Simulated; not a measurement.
# Y3Al2: a trial structure relaxed

Where does Y3Al2 go from the start given, structure listed in a database for this formula (P4_2/mnm, No. 136)?

Program: an electronic-structure code. Level of theory: DFT PBE, scalar-relativistic, plane waves, PAW. These are calculated values, not measurements.

## (1) The starting structure

It takes space group P4_2/mnm (No. 136, tetragonal). Conventional cell: a = 8.236 Å, b = 8.236 Å, c = 7.678 Å, α = 90.00°, β = 90.00°, γ = 90.00°. Around Y (site symmetry -4) lie 4 Al at 3.32 Å and 10 Y at 3.53 to 3.84 Å. Y (site symmetry m2m) has 6 Al at 3.07 to 3.23 Å as nearest neighbours. Y (site symmetry m2m) has 6 Al at 3.11 to 3.14 Å and 4 Y at 3.53 Å as nearest neighbours. Al (site symmetry m) has 2 Al at 2.75 to 3.03 Å and 8 Y at 3.07 to 3.32 Å as nearest neighbours.

Structure file:

```
Y Al
1.0
     8.23629    0.00000    0.00000
     0.00000    8.23629    0.00000
     0.00000    0.00000    7.67812
Y Al
12 8
Direct
  0.50000 0.00000 0.25000
  0.50000 0.00000 0.75000
  0.00000 0.50000 0.25000
  0.00000 0.50000 0.75000
  0.84690 0.84690 0.00000
  0.65310 0.34690 0.50000
  0.34690 0.65310 0.50000
  0.15310 0.15310 0.00000
  0.70056 0.29944 0.00000
  0.20056 0.20056 0.50000
  0.79944 0.79944 0.50000
  0.29944 0.70056 0.00000
  0.61801 0.61801 0.19748
  0.88199 0.11801 0.69748
  0.11801 0.88199 0.69748
  0.38199 0.38199 0.19748
  0.11801 0.88199 0.30252
  0.88199 0.11801 0.30252
  0.61801 0.61801 0.80252
  0.38199 0.38199 0.80252
```

## (2) Probe: one point at the start

File input.yaml:

```yaml
crystal:
  lattice:
    - [8.23629282, 0.0, 0.0]
    - [0.0, 8.23629282, 0.0]
    - [0.0, 0.0, 7.67811717]
  atoms:
    - { symbol: "Y", position: [0.5, 0.0, 0.25] }
    - { symbol: "Y", position: [0.5, 0.0, 0.75] }
    - { symbol: "Y", position: [0.0, 0.5, 0.25] }
    - { symbol: "Y", position: [0.0, 0.5, 0.75] }
    - { symbol: "Y", position: [0.84690466, 0.84690466, 0.0] }
    - { symbol: "Y", position: [0.65309534, 0.34690465, 0.5] }
    - { symbol: "Y", position: [0.34690465, 0.65309534, 0.5] }
    - { symbol: "Y", position: [0.15309534, 0.15309534, 0.0] }
    - { symbol: "Y", position: [0.70056446, 0.29943554, 0.0] }
    - { symbol: "Y", position: [0.20056446, 0.20056446, 0.5] }
    - { symbol: "Y", position: [0.79943554, 0.79943554, 0.5] }
    - { symbol: "Y", position: [0.29943554, 0.70056446, 0.0] }
    - { symbol: Al, position: [0.61801186, 0.61801186, 0.19748128] }
    - { symbol: Al, position: [0.88198814, 0.11801186, 0.69748128] }
    - { symbol: Al, position: [0.11801186, 0.88198814, 0.69748128] }
    - { symbol: Al, position: [0.38198814, 0.38198814, 0.19748128] }
    - { symbol: Al, position: [0.11801186, 0.88198814, 0.30251872] }
    - { symbol: Al, position: [0.88198814, 0.11801186, 0.30251872] }
    - { symbol: Al, position: [0.61801186, 0.61801186, 0.80251872] }
    - { symbol: Al, position: [0.38198814, 0.38198814, 0.80251872] }
basis:
  ecutwfc: 420
kpoints:
  mp_grid: { grid: [2, 2, 4] }
hamiltonian:
  xc: pbe
scf:
  occupations: { method: gaussian, width: 0.1 }
  lower_state_search: "off"
output:
  forces: true
  stress: true
  eigenvalues: true
```

Run with:

```bash
dft run input.yaml --threads 1 --pin off --max-ram 2560MiB --backend cpu --events-out ev --progress --plain --runs-dir out
```

What it wrote, cut to the lines that bear on the results:

```text
[...]
SCF converged after 7 iterations
Free energy (F): -50491.295619 eV
[...]
E sigma→0 (E₀):  -50491.247183 eV
Entropy (-TS):   -0.096871 eV (-4.844 meV/atom)
Fermi energy:    8.836471 eV
[...]
--- Forces (eV/Å), atoms counted from 1 ---
  atom   1  Y     -0.00000000    -0.00000000     0.00000000
  atom   2  Y     -0.00000000    -0.00000000    -0.00000000
  atom   3  Y      0.00000000     0.00000000     0.00000000
  atom   4  Y      0.00000000     0.00000000    -0.00000000
  atom   5  Y      0.03118611     0.03118611     0.00000000
  atom   6  Y     -0.03118611     0.03118611     0.00000000
  atom   7  Y      0.03118611    -0.03118611     0.00000000
  atom   8  Y     -0.03118611    -0.03118611     0.00000000
[...]
--- Stress (GPa, compression-positive) ---
        0.003675       0.000000       0.000000
        0.000000       0.003675       0.000000
        0.000000       0.000000      -0.358039
  P = ⅓ Tr σ = -0.1169 GPa (-1.169 kbar)
--- Band table (eV; the first three rows and the last of 9) ---
[...]
```

Wall time 22 s (1 thread of Arm Neoverse V2, shared host); peak memory 0.87 GiB.

Read-out: pressure -0.1 GPa, largest force 0.08 eV/Å, gap on this mesh none (metal). By this gap the next run takes a mesh of 6×6×6.

[end of part 1 of 2]
